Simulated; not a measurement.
# Sb: response to strain

Aim: deform Sb (zz strain of -1 %) and compute stress, forces and field gradients with LAPW, PAW and all-electron datasets made for the crystal.

Method: DFT PBEsol, scalar-relativistic.

### 1 The starting structure

It takes space group Fm-3m (No. 225, cubic). The conventional cell has a = 4.610 Å, b = 4.610 Å, c = 4.610 Å, α = 90.00°, β = 90.00°, γ = 90.00°. Sb (site symmetry m-3m) is surrounded by 12 Sb at 3.26 Å.

Structure file:

```cif
data_structure
_symmetry_space_group_name_H-M 'Fm-3m'
_symmetry_Int_Tables_number 225
_cell_length_a 4.6100
_cell_length_b 4.6100
_cell_length_c 4.6100
_cell_angle_alpha 90.000
_cell_angle_beta 90.000
_cell_angle_gamma 90.000
_cell_volume 97.97
loop_
_atom_site_label
_atom_site_type_symbol
_atom_site_symmetry_multiplicity
_atom_site_Wyckoff_symbol
_atom_site_fract_x
_atom_site_fract_y
_atom_site_fract_z
_atom_site_occupancy
Sb1 Sb 4 a 0.00000 0.00000 0.00000 1
```

The file gives the conventional cell by its symmetry; the runs use the cell typed in the input.

### 2 The deformed structure

Space group Fm-3m before, I4/mmm after.

### 3 All-electron LAPW

The input, input.yaml:

```yaml
crystal:
  lattice:
    - [0.0, 2.305, 2.28195]
    - [2.305, 0.0, 2.28195]
    - [2.305, 2.305, 0.0]
  atoms:
    - { symbol: Sb, position: [0.0, 0.0, 0.0] }
kpoints:
  mp_grid: { grid: [14, 14, 14] }
  band_path:
    path:
      - [0.0, 0.0, 0.0]
      - [0.0, 0.5, 0.5]
      - [0.25, 0.75, 0.5]
      - [0.0, 0.5, 0.0]
      - [0.0, 0.0, 0.0]
      - [0.5, 0.5, 0.0]
      - [0.3775380063, 0.6224619937, 0.0]
      - [-0.3775380063, 0.3775380063, 0.0]
      - [0.0, 0.0, 0.0]
    npoints: 5
scf:
  occupations: { method: fermi_dirac, width: 0.03 }
hamiltonian:
  xc: pbesol
  pseudopotentials: { kind: all_electron, lapw: { basis_error: 0.00025 } }
output:
  forces: true
  stress: true
  eigenvalues: true
```

The run is started by

```sh
> dft run input.yaml --threads 1 --pin off --max-ram 3072MiB --backend cpu --events-out ev --progress --plain --runs-dir out
```

What it wrote, shortened:

```text
LAPW: plane waves up to 7.277 Å⁻¹, error target 2.5e-4 eV per atom; small_component_spin mean_spin; Sb in spheres of 1.622 Å, 23 of its electrons in bands, Dirac shells []
[...]
Pseudopotentials: kind: all_electron
Pseudopotential: Sb, LAPW, valence charge 23, Koelling and Harmon's equation, gaussian nucleus
Functional definition: PBEsol
[...]
Crystal: 1 atoms, lattice volume = 24.248 Å³
Basis set: ecut = 201.75114541431714 eV, 169 PW (Γ), exchange–correlation at level 2
Bands: 16, of which v1, the nominal top of the filled ones, is band 12 counted from 1 (11 counted from 0)
Symmetry: 16 space group operations
Space group: I4/mmm (ITA 139), of the structure as read, at distance tolerance 2.9e-5 Å
k-points: 244 of 2744
[...]
SCF iter   1: F=—  HF=-176291.517006 eV  |F-HF|=—  |Δ(HF+E_count)|=         —  Δρ=4.56e-3  dr2=2.88e-3  ethr=1.23e-5  ⟨swp⟩=4.0  Hψ=28887  notcnv=0
[...]
SCF iter   5: F=-176291.506138 eV  HF=-176291.506138 eV  |F-HF|=1.44e-8  |Δ(HF+E_count)|=   1.50e-6  Δρ=9.61e-6  dr2=2.11e-8  ethr=3.10e-8  ⟨swp⟩=2.0  Hψ=10903  notcnv=0
[...]
NSCF: frozen V_eff on 41 k-points
SCF converged after 5 iterations
Free energy (F): -176291.506138 eV
[...]
E sigma→0 (E₀):  -176291.504953 eV
Entropy (-TS):   -0.002371 eV (-2.371 meV/atom)
Fermi energy:    16.614244 eV
[...]
--- Forces (eV/Å), atoms counted from 1 ---
  atom   1  Sb    -0.00000000    -0.00000000     0.00000000
[...]
--- Stress (GPa, compression-positive) ---
        6.451459       0.000000       0.000000
        0.000000       6.451459       0.000000
        0.000000       0.000000       5.218134
  P = ⅓ Tr σ = 6.0404 GPa (60.404 kbar)
--- Band table (eV; the first three rows and the last of 244) ---
  k-point 0: bands = ["-127.7209", "-80.7483", "-80.7481", "-80.7481", "-12.7182", "-12.7182", "-12.7127", "-12.6612", "-12.6568", "2.7700", "22.6742", "22.6873", "22.6873", "26.7184", "27.5547", "27.5547"]
[...]
```

It took 17 s on 1 thread of Arm Neoverse V2, shared host; peak memory 0.41 GiB.

Result: pressure 6.04 GPa; no gap.

### 4 PAW with frozen cores

The input, input.yaml:

```yaml
crystal:
  lattice:
    - [0.0, 2.305, 2.28195]
    - [2.305, 0.0, 2.28195]
    - [2.305, 2.305, 0.0]
  atoms:
    - { symbol: Sb, position: [0.0, 0.0, 0.0] }
kpoints:
  mp_grid: { grid: [14, 14, 14] }
scf:
  occupations: { method: fermi_dirac, width: 0.03 }
hamiltonian:
  xc: pbesol
  pseudopotentials: { kind: paw }
output:
  forces: true
  stress: true
  eigenvalues: true
  efg: { contact_densities: true }
```

The run is started by

```sh
> dft run input.yaml --threads 1 --pin off --max-ram 3072MiB --backend cpu --events-out ev --progress --plain --runs-dir out
```

What it wrote, shortened:

```text
Sb: output.efg is read without spin–orbit coupling, which moves field gradients at and beside such atoms by some per cent and up to a factor of two; PAW files take it under magnetization.noncollinear and magnetization.spin_orbit
[...]
Pseudopotentials: kind: paw
Pseudopotential: Sb, paw, valence charge 15, recommended cutoff 420 eV (normal)
[... 1 set-up line as earlier in the session ...]
[...]
Crystal: 1 atoms, lattice volume = 24.248 Å³
Basis set: ecut = 420 eV, 499 PW (Γ), exchange–correlation on 48×48×48 points (8 copies of the dense FFT grid, shifted against one another)
Bands: 12, of which v1, the nominal top of the filled ones, is band 8 counted from 1 (7 counted from 0)
[... 2 set-up lines as earlier in the session ...]
k-points: 244 of 2744
[...]
SCF converged after 6 iterations
Free energy (F): -6407.778727 eV
[...]
E sigma→0 (E₀):  -6407.777538 eV
Entropy (-TS):   -0.002377 eV (-2.377 meV/atom)
Fermi energy:    13.331190 eV
[...]
--- Forces (eV/Å), atoms counted from 1 ---
  atom   1  Sb    -0.00000000     0.00000000     0.00000000
[...]
--- Stress (GPa, compression-positive) ---
        6.436833       0.000000       0.000000
        0.000000       6.436833      -0.000000
        0.000000       0.000000       5.200664
  P = ⅓ Tr σ = 6.0248 GPa (60.248 kbar)
--- PAW observables at the nuclei: V_zz in 10²¹ V/m², potentials from the cell's mean, atoms counted from 1 ---
  atom   1  Sb V_zz =    +0.360865   η = 0.0000   by run symmetry: allowed
            electrostatic potential = -8413.586812 V   contact ρ = 1348217.941192 e/Å³
--- Band table (eV; the first three rows and the last of 244) ---
  k-point 0: bands = ["-15.9991", "-15.9991", "-15.9936", "-15.9422", "-15.9377", "-0.5152", "19.3937", "19.4068", "19.4068", "23.4410", "24.2548", "24.2548"]
[...]
```

Run time: 4 s. Hardware: 1 thread of Arm Neoverse V2, shared host; peak memory 0.38 GiB.

This run gives: pressure 6.02 GPa; no gap; Vzz Sb 0.36 (η = 0.00) (10²¹ V/m²).

### 5 Datasets made for this crystal

input.yaml, as its differences from that of step 4:

```diff
@@ -13,3 +13,3 @@
   xc: pbesol
-  pseudopotentials: { kind: paw }
+  pseudopotentials: { kind: all_electron, datasets: crystal }
 output:
```

The run is started by

```sh
> dft run input.yaml --threads 1 --pin off --max-ram 3072MiB --backend cpu --events-out ev --progress --plain --runs-dir out
```

What it wrote, shortened:

```text
[...]
Sb: output.efg is read without spin–orbit coupling, which moves field gradients at and beside such atoms by some per cent and up to a factor of two; PAW files take it under magnetization.noncollinear and magnetization.spin_orbit
[...]
[... 1 set-up line as earlier in the session ...]
Pseudopotential: Sb, paw, valence charge 15, recommended cutoff 180 eV (normal), Koelling and Harmon's equation, gaussian nucleus
[... 1 set-up line as earlier in the session ...]
[...]
Crystal: 1 atoms, lattice volume = 24.248 Å³
Basis set: ecut = 180 eV, 137 PW (Γ), exchange–correlation on 30×30×30 points (8 copies of the dense FFT grid, shifted against one another)
Bands: 7, of which v1, the nominal top of the filled ones, is band 3 counted from 1 (2 counted from 0)
[... 2 set-up lines as earlier in the session ...]
k-points: 244 of 2744
[...]
Fermi energy:    16.614263 eV
[...]
  The terms above E_closure are by the made datasets' own strengths, without shells solved beside the bands.
--- Forces (eV/Å), atoms counted from 1 ---
  atom   1  Sb    -0.00000000    -0.00000000    -0.00000000
[...]
--- Stress (GPa, compression-positive) ---
        6.453302       0.000000       0.000000
        0.000000       6.453302      -0.000000
        0.000000      -0.000000       5.219763
  P = ⅓ Tr σ = 6.0421 GPa (60.421 kbar)
  It holds what live shells' own plane waves past their cutoff add
--- PAW observables at the nuclei: V_zz in 10²¹ V/m², potentials from the cell's mean, atoms counted from 1 ---
  atom   1  Sb V_zz =    +0.355020   η = 0.0000   by run symmetry: allowed
            electrostatic potential = -8411.608795 V   contact ρ = 1348089.509647 e/Å³
--- Band table (eV; the first three rows and the last of 244) ---
  k-point 0: bands = ["2.7700", "22.6742", "22.6873", "22.6873", "26.7184"]
[...]
```

Run time: 5.9 s. Hardware: 1 thread of Arm Neoverse V2, shared host; peak memory 0.38 GiB.

This run gives: pressure 6.04 GPa; no gap; Vzz Sb 0.36 (η = 0.00) (10²¹ V/m²).

### 6 Side by side

Stress (GPa, compression positive):

| method | xx | yy | zz | yz | xz | xy |
| --- | --- | --- | --- | --- | --- | --- |
| LAPW | 6.45 | 6.45 | 5.22 | 0.00 | 0.00 | 0.00 |
| PAW | 6.44 | 6.44 | 5.20 | 0.00 | 0.00 | 0.00 |
| crystal datasets | 6.45 | 6.45 | 5.22 | 0.00 | 0.00 | 0.00 |

| method | pressure (GPa) | Vzz Sb (10²¹ V/m²) | SCF cycles, all passes |
| --- | --- | --- | --- |
| LAPW | 6.04 | – | 5 |
| PAW | 6.02 | 0.36 | 6 |
| crystal datasets | 6.04 | 0.36 | 6 |

### 7 Results

| quantity | value |
| --- | --- |
| pressure | LAPW 6.04, PAW 6.02, crystal datasets 6.04 GPa |
| largest shear or deviatoric stress (LAPW) | 0.82 GPa |

The largest part of the stress beyond the pressure is 0.82 GPa in size, in the zz component. No run of the undeformed cell stands beside it, so the pressure holds what the given cell had before the change. PAW: stress within 0.02 GPa of LAPW. Crystal datasets: stress within 0.01 GPa of LAPW. Spin-orbit coupling is left out, though the cell holds Sb; in elements this heavy it can shift bands and gaps by tenths of an eV.
